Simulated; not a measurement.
# Te: stress in a strained cell

Te is deformed so: equal xx and yy strain of -2 %. What stress and forces result, by LAPW, PAW and all-electron datasets made for the crystal?

Program: an electronic-structure code. Level of theory: DFT LDA, scalar-relativistic. These are calculated values, not measurements.

## Step 1: The system as given

Symmetry: C2/m, No. 12, monoclinic system. The conventional cell has a = 8.468 Å, b = 4.742 Å, c = 3.959 Å, α = 90.00°, β = 91.89°, γ = 90.00°. Around Te (site symmetry m) lie 6 Te at 2.99 to 3.25 Å. Te (site symmetry 2/m) is surrounded by 6 Te at 2.99 to 3.10 Å.

Cell or atoms stand a little off a more symmetric structure (R-3m at a tolerance of 0.3 Å), so results at this geometry aren't those of that ideal crystal.

Structure file:

```xyz
3
Lattice="4.2341 -2.3712 0.0000 4.2341 2.3712 0.0000 -0.1305 0.0000 3.9573" Properties=species:S:1:pos:R:3 pbc="T T T"
Te    5.6364    0.0000    2.6712
Te    2.7013    0.0000    1.2861
Te    0.0000    0.0000    0.0000
```

Atoms are numbered in the order of the input: Te1, Te2, Te3.

## Step 2: The deformed structure

Space group C2/m before, C2/m after.

## Step 3: Full-potential LAPW

input.yaml

```yaml
crystal:
  lattice:
    - [4.149418, -2.323776, 0.0]
    - [4.149418, 2.323776, 0.0]
    - [-0.127841, 0.0, 3.95735]
  atoms:
    - { symbol: Te, position: [0.676, 0.676, 0.675] }
    - { symbol: Te, position: [0.324, 0.324, 0.325] }
    - { symbol: Te, position: [0.0, 0.0, 0.0] }
kpoints:
  mp_grid: { grid: [8, 8, 8] }
  band_path:
    path:
      - [0.0, 0.0, 0.0]
      - [-0.3284887026, 0.3284887026, 0.0]
      - [-0.6715112974, -0.3284887026, 0.0]
      - [-0.5, -0.5, 0.0]
      - [0.0, 0.0, 0.0]
      - [-0.5, -0.5, 0.5]
      - [-0.6768229857, -0.3231770143, 0.5]
      - [-0.3231770143, 0.3231770143, 0.5]
      - [0.0, 0.0, 0.5]
    npoints: 5
scf:
  occupations: { method: fermi_dirac, width: 0.05 }
hamiltonian:
  xc: lda
  pseudopotentials: { kind: all_electron, lapw: { basis_error: 0.001 } }
output:
  forces: true
  stress: true
  eigenvalues: true
```

Started as:

```sh
> dft run input.yaml --threads 1 --pin off --max-ram 6144MiB --backend cpu --events-out ev --progress --plain --runs-dir out
```

The program printed, cut to the lines that bear on the results:

```text
LAPW: plane waves up to 7.564 Å⁻¹, error target 1.0e-3 eV per atom; small_component_spin mean_spin; Te in spheres of 1.472 Å, 24 of its electrons in bands, Dirac shells []
[...]
Pseudopotentials: kind: all_electron
Pseudopotential: Te, LAPW, valence charge 24, Koelling and Harmon's equation, gaussian nucleus
Functional definition: SPW92
[...]
Crystal: 3 atoms, lattice volume = 76.316 Å³
Basis set: ecut = 217.99866109876234 eV, 565 PW (Γ), exchange–correlation at level 2
Bands: 44, of which v1, the nominal top of the filled ones, is band 36 counted from 1 (35 counted from 0)
Symmetry: 4 space group operations
Space group: C2/m (ITA 12), of the structure as read, at distance tolerance 4.2e-5 Å
k-points: 150 of 512
[...]
SCF iter   1: F=—  HF=-554194.908394 eV  |F-HF|=—  |Δ(HF+E_count)|=         —  Δρ=9.20e-3  dr2=3.67e-2  ethr=5.10e-5  ⟨swp⟩=3.0  Hψ=46611  notcnv=0
[...]
the basis was enlarged: its passes take 115.6 KiB over the memory plan, 1 of 1 planned eigensolver slots
[...]
SCF iter   8: F=-554194.896609 eV  HF=-554194.896609 eV  |F-HF|=2.39e-8  |Δ(HF+E_count)|=   5.03e-7  Δρ=1.02e-5  dr2=8.94e-8  ethr=1.23e-9  ⟨swp⟩=2.0  Hψ=19259  notcnv=0
[...]
NSCF: frozen V_eff on 41 k-points
SCF converged after 8 iterations
Free energy (F): -554194.896609 eV
[...]
E sigma→0 (E₀):  -554194.889744 eV
Entropy (-TS):   -0.013730 eV (-4.577 meV/atom)
Fermi energy:    15.781578 eV
[...]
--- Forces (eV/Å), atoms counted from 1 ---
  atom   1  Te    -0.53242784    -0.00000000    -0.23345632
  atom   2  Te     0.53242784     0.00000000     0.23345632
  atom   3  Te     0.00000000     0.00000000     0.00000000
[...]
--- Stress (GPa, compression-positive) ---
        9.434979       0.000000       0.854842
        0.000000       9.505476      -0.000000
        0.854842      -0.000000       8.502382
  P = ⅓ Tr σ = 9.1476 GPa (91.476 kbar)
--- Band table (eV; the first three rows and the last of 150) ---
[...]
```

It took 76 s on 1 thread of Arm Neoverse V2, shared host; peak memory 0.75 GiB.

In short: pressure 9.15 GPa; no gap; largest force 0.581 eV/Å.

## Step 4: PAW on the default files

input.yaml

```yaml
crystal:
  lattice:
    - [4.149418, -2.323776, 0.0]
    - [4.149418, 2.323776, 0.0]
    - [-0.127841, 0.0, 3.95735]
  atoms:
    - { symbol: Te, position: [0.676, 0.676, 0.675] }
    - { symbol: Te, position: [0.324, 0.324, 0.325] }
    - { symbol: Te, position: [0.0, 0.0, 0.0] }
kpoints:
  mp_grid: { grid: [8, 8, 8] }
scf:
  occupations: { method: fermi_dirac, width: 0.05 }
hamiltonian:
  xc: lda
  pseudopotentials: { kind: paw }
output:
  forces: true
  stress: true
  eigenvalues: true
  efg: { contact_densities: true }
```

Started as:

```sh
> dft run input.yaml --threads 1 --pin off --max-ram 6144MiB --backend cpu --events-out ev --progress --plain --runs-dir out
```

The program printed, cut to the lines that bear on the results:

```text
Te: output.efg is read without spin–orbit coupling, which moves field gradients at and beside such atoms by some per cent and up to a factor of two; PAW files take it under magnetization.noncollinear and magnetization.spin_orbit
[...]
Pseudopotentials: kind: paw
Pseudopotential: Te, paw, valence charge 16, recommended cutoff 420 eV (normal)
Functional definition: SPW92
[...]
Crystal: 3 atoms, lattice volume = 76.316 Å³
Basis set: ecut = 420 eV, 1489 PW (Γ)
Bands: 29, of which v1, the nominal top of the filled ones, is band 24 counted from 1 (23 counted from 0)
Symmetry: 4 space group operations
Space group: C2/m (ITA 12), of the structure as read, at distance tolerance 4.2e-5 Å
k-points: 150 of 512
[...]
SCF iter   1: F=—  HF=-20481.167991 eV  |F-HF|=—  |Δ(HF+E_count)|=         —  Δρ=5.43e-3  dr2=9.86e-3  ethr=1.77e-3  ⟨swp⟩=7.6  Hψ=20318  notcnv=0
[...]
  atom   1  Te    -0.53275400     0.00000000    -0.23338834
  atom   2  Te     0.53275400    -0.00000000     0.23338834
  atom   3  Te     0.00000000     0.00000000     0.00000000
[...]
--- Stress (GPa, compression-positive) ---
        9.389357       0.000000       0.855641
        0.000000       9.461473      -0.000000
        0.855641      -0.000000       8.481189
  P = ⅓ Tr σ = 9.1107 GPa (91.107 kbar)
--- PAW observables at the nuclei: V_zz in 10²¹ V/m², potentials from the cell's mean, atoms counted from 1 ---
  atom   1  Te V_zz =   -27.523461   η = 0.1787   by run symmetry: allowed
            electrostatic potential = -8652.095082 V   contact ρ = 1463013.198302 e/Å³
  atom   2  Te V_zz =   -27.523461   η = 0.1787   by run symmetry: allowed
            electrostatic potential = -8652.095082 V   contact ρ = 1463013.198302 e/Å³
  atom   3  Te V_zz =   -31.231295   η = 0.6646   by run symmetry: allowed
            electrostatic potential = -8652.058745 V   contact ρ = 1463015.612173 e/Å³
--- Band table (eV; the first three rows and the last of 150) ---
[...]
```

Run time: 14 s. Hardware: 1 thread of Arm Neoverse V2, shared host; peak memory 0.52 GiB.

Read from it: pressure 9.11 GPa; no gap; largest force 0.582 eV/Å; Vzz Te1 -27.52 (η = 0.18), Te3 -31.2 (η = 0.66) (10²¹ V/m²).

## Step 5: Datasets made for this crystal

Changes to input.yaml since step 4:

```diff
@@ -15,3 +15,3 @@
   xc: lda
-  pseudopotentials: { kind: paw }
+  pseudopotentials: { kind: all_electron, datasets: crystal }
 output:
```

Started as:

```sh
> dft run input.yaml --threads 1 --pin off --max-ram 6144MiB --backend cpu --events-out ev --progress --plain --runs-dir out
```

The program printed:

```text
hamiltonian.pseudopotentials.datasets: crystal makes datasets for this crystal and solves the spheres of its atoms anew in each pass: cutoff 180.0 eV, the density's 720.0 eV; for an error of 0.50 meV an atom under PBE, 1.5 meV for the cell; an energy difference from a run of another recipe may be off by several times the error for the cell, under r2SCAN by more, where some 0.1 meV an atom stays at smaller errors; Te in spheres of 1.376 Å, 6 of its electrons in bands, 10 on its site; only band paths and densities of states list, in semicore columns, the levels of the semicore shells that are solved separately: 4d of Te
Te: output.efg is read without spin–orbit coupling, which moves field gradients at and beside such atoms by some per cent and up to a factor of two; PAW files take it under magnetization.noncollinear and magnetization.spin_orbit
Engine: dft
Pseudopotentials: kind: all_electron
Pseudopotential: Te, paw, valence charge 16, recommended cutoff 180 eV (normal), Koelling and Harmon's equation, gaussian nucleus
Functional definition: SPW92
  exchange = slater_x
  correlation = pw_c
Crystal: 3 atoms, lattice volume = 76.316 Å³
Basis set: ecut = 180 eV, 411 PW (Γ)
Bands: 13, of which v1, the nominal top of the filled ones, is band 9 counted from 1 (8 counted from 0)
Symmetry: 4 space group operations
Space group: C2/m (ITA 12), of the structure as read, at distance tolerance 4.2e-5 Å
k-points: 150 of 512
Non-local potential: Te, projectors of the file, l = 0: 1, l = 1: 1
PAW form: soft (Blöchl's): semilocal exchange-correlation on the pseudo side does not see the compensation charge
PAW one-centre angular grid: Te, 110 points (default); XC on its mesh's 1857 points in the sphere
Initial density: superposition of atomic densities (neutral atoms: chi_scale 0, normalization atom)
Initial wavefunctions: pseudopotential atomic-orbital guess
Functional: x = slater, c = lda
iter 1 solved again at ethr=3.89e-4 eV; its pass at ethr=1.00e-1 eV (dr2=6.99e-2 eV) is discarded
SCF iter   1: F=—  HF=-554194.932554 eV  |F-HF|=—  |Δ(HF+E_count)|=         —  Δρ=1.09e-2  dr2=5.56e-2  ethr=3.89e-4  ⟨swp⟩=6.7  Hψ=14479  notcnv=0
preconditioner: auto → none  [metal: Δε(μ)=0.032 eV  Ē_g=8.778 eV  σ=0.050 eV  W_gap=0.16  n_scr=8 (ndim 8)  ℏωp=18.0 eV  f_vac=0.000  D(μ)=1.67/eV (n_scr^D=8)  sad-step TF]
SCF iter   2: F=—  HF=-554194.909315 eV  |F-HF|=—  |Δ(HF+E_count)|=   2.32e-2  Δρ=6.41e-3  dr2=1.98e-2  ethr=3.09e-4  ⟨swp⟩=2.5  Hψ=3936  notcnv=0  defer=32
iter 3 solved again at ethr=1.36e-6 eV; its pass at ethr=1.10e-4 eV (dr2=2.45e-4 eV) is discarded
SCF iter   3: F=—  HF=-554194.897433 eV  |F-HF|=—  |Δ(HF+E_count)|=   1.19e-2  Δρ=6.62e-4  dr2=2.37e-4  ethr=1.36e-6  ⟨swp⟩=2.4  Hψ=9160  notcnv=0  defer=17
SCF iter   4: F=—  HF=-554194.897332 eV  |F-HF|=—  |Δ(HF+E_count)|=   1.02e-4  Δρ=2.19e-4  dr2=5.34e-5  ethr=1.32e-6  ⟨swp⟩=2.4  Hψ=3480  notcnv=0  defer=11
SCF iter   5: F=—  HF=-554194.897353 eV  |F-HF|=—  |Δ(HF+E_count)|=   2.13e-5  Δρ=2.62e-4  dr2=1.48e-4  ethr=2.97e-7  ⟨swp⟩=3.1  Hψ=4721  notcnv=0  defer=6
SCF iter   6: F=—  HF=-554194.897309 eV  |F-HF|=—  |Δ(HF+E_count)|=   4.40e-5  Δρ=1.98e-5  dr2=4.83e-7  ethr=2.97e-7  ⟨swp⟩=3.0  Hψ=4457  notcnv=0  defer=1
SCF iter   7: F=—  HF=-554194.897309 eV  |F-HF|=—  |Δ(HF+E_count)|=   8.31e-8  Δρ=1.21e-5  dr2=2.08e-7  ethr=2.69e-9  ⟨swp⟩=3.1  Hψ=4703  notcnv=0  defer=1
SCF iter   8: F=-554194.897309 eV  HF=-554194.897309 eV  |F-HF|=1.75e-9  |Δ(HF+E_count)|=   8.01e-8  Δρ=1.63e-6  dr2=1.96e-9  ethr=1.15e-9  ⟨swp⟩=3.0  Hψ=3744  notcnv=0
SCF 1 converged in 8 iterations: F = -554194.897307 eV  dr2 = 1.96e-9
  Residual-converged pass: ⟨swp⟩=3.3  Hψ=4559  notcnv=0  max |occ|·‖R‖ = 6.3e-6 eV (tolerance 6.5e-6 eV)  dr2=1.97e-9  dr2_onsite=1.92e-9  max |Δocc| = 2.7e-9
SCF converged after 8 iterations
Free energy (F): -554194.897307 eV
Harris-Foulkes:  -554194.897307 eV  (|F-HF|=1.75e-9)
Internal energy: -554194.883577 eV  (E = F + TS)
E sigma→0 (E₀):  -554194.890442 eV
Entropy (-TS):   -0.013730 eV (-4.577 meV/atom)
Past the cutoff: the bands carry plane waves up to 1.75 times it, of which those up to 1.5 times it add -0.000093 eV an atom, each by itself; the spheres take 0.000052 eV an atom off the energy for waves past 1.75 times it
By the cutoff:   a pressure is off by up to 0.005 GPa (1.2 times the spheres' own share and the shells' term, over an atom's volume, and 0.004 GPa: a bound that held against runs at twice the plane waves)
Past the cutoffs: a stress includes 0.0002 GPa for waves and charges beyond them, in addition to the slope of what the spheres take
In the spheres:  the bands' charges fall short by 1.1e-6 e at most (sound up to 1e-3), those of shells solved beside the bands by 3.5e-7 e (sound up to 5e-4)
Fermi energy:    15.781635 eV
--- Per-component energies (eV) ---
  The terms above E_closure are by the made datasets' own strengths, without shells solved beside the bands.
--- Forces (eV/Å), atoms counted from 1 ---
  atom   1  Te    -0.53243318     0.00000000    -0.23347170
  atom   2  Te     0.53243318    -0.00000000     0.23347170
  atom   3  Te    -0.00000000     0.00000000     0.00000000
  max |Σ_I F_I| component: 2.78e-17 eV/Å
--- Stress (GPa, compression-positive) ---
        9.432240       0.000000       0.855084
        0.000000       9.502306      -0.000000
        0.855084      -0.000000       8.498306
  P = ⅓ Tr σ = 9.1443 GPa (91.443 kbar)
  It holds what live shells' own plane waves past their cutoff add
--- PAW observables at the nuclei: V_zz in 10²¹ V/m², potentials from the cell's mean, atoms counted from 1 ---
  atom   1  Te V_zz =   -27.560028   η = 0.1786   by run symmetry: allowed
            electrostatic potential = -8647.878230 V   contact ρ = 1462818.037151 e/Å³
  atom   2  Te V_zz =   -27.560028   η = 0.1786   by run symmetry: allowed
            electrostatic potential = -8647.878230 V   contact ρ = 1462818.037151 e/Å³
  atom   3  Te V_zz =   -31.265670   η = 0.6619   by run symmetry: allowed
            electrostatic potential = -8647.839981 V   contact ρ = 1462820.437942 e/Å³
--- Band table (eV; the first three rows and the last of 150) ---
  k-point 0: bands = ["0.4947", "6.0600", "6.1142", "10.8675", "11.1616", "11.6769", "11.7024", "13.3506", "13.6723", "17.3393", "18.7101", "19.0721", "21.4799"]
  k-point 1: bands = ["0.6243", "5.3452", "6.6815", "10.9224", "11.2465", "11.8261", "11.8366", "12.6371", "14.4126", "16.7025", "17.9644", "18.3172", "20.5386"]
  k-point 2: bands = ["1.0081", "4.4346", "7.1781", "11.0633", "11.4603", "12.1539", "12.2474", "12.3805", "14.5594", "15.4089", "16.5585", "16.9003", "19.7414"]
  k-point 149: bands = ["3.4007", "3.9086", "4.2472", "8.4780", "11.5271", "11.5747", "11.7121", "11.8752", "17.4814", "17.6571", "18.2094", "18.5749", "22.7212"]
  guard bands above this table: 0 of the run's 13 bands, where the rule asks 2: the bands that hold charge and the lowest empty level above them stay in the table. A level can be missing at the table's top as with no guard band: raise scf.n_extra_bands
```

Run time: 13 s. Hardware: 1 thread of Arm Neoverse V2, shared host; peak memory 0.54 GiB.

Result: pressure 9.14 GPa; no gap; largest force 0.581 eV/Å; Vzz Te1 -27.56 (η = 0.18), Te3 -31.3 (η = 0.66) (10²¹ V/m²).

## Step 6: Stress and forces compared

Stress (GPa, compression positive):

```tsv
method	xx	yy	zz	yz	xz	xy
LAPW	9.43	9.51	8.50	0.00	0.85	0.00
PAW	9.39	9.46	8.48	0.00	0.86	0.00
crystal datasets	9.43	9.50	8.50	0.00	0.86	0.00
```

Forces (eV/Å):

```tsv
atom	LAPW x	LAPW y	LAPW z	PAW x	PAW y	PAW z	crystal datasets x	crystal datasets y	crystal datasets z
Te1	-0.532	0.000	-0.233	-0.533	0.000	-0.233	-0.532	0.000	-0.233
Te2	0.532	0.000	0.233	0.533	0.000	0.233	0.532	0.000	0.233
Te3	0.000	0.000	0.000	0.000	0.000	0.000	0.000	0.000	0.000
```

| method | pressure (GPa) | largest force (eV/Å) | Vzz Te1 (10²¹ V/m²) | Vzz Te3 (10²¹ V/m²) | SCF cycles, all passes |
| --- | --- | --- | --- | --- | --- |
| LAPW | 9.15 | 0.581 | – | – | 8 |
| PAW | 9.11 | 0.582 | -27.52 | -31.23 | 7 |
| crystal datasets | 9.14 | 0.581 | -27.56 | -31.27 | 8 |

## Step 7: What came out

| quantity | value |
| --- | --- |
| pressure | LAPW 9.15, PAW 9.11, crystal datasets 9.14 GPa |
| largest shear or deviatoric stress (LAPW) | 0.85 GPa |

The largest part of the stress beyond the pressure is 0.85 GPa in size, in the xz component; the atoms are carried along and not relaxed. No run of the undeformed cell stands beside it, so the pressure holds what the given cell had before the change. PAW: stress within 0.05 GPa of LAPW, forces within 1 meV/Å. Crystal datasets: stress within 0.01 GPa of LAPW, forces within 1 meV/Å. Spin-orbit coupling is left out, though the cell holds Te; in elements this heavy it can shift bands and gaps by tenths of an eV.
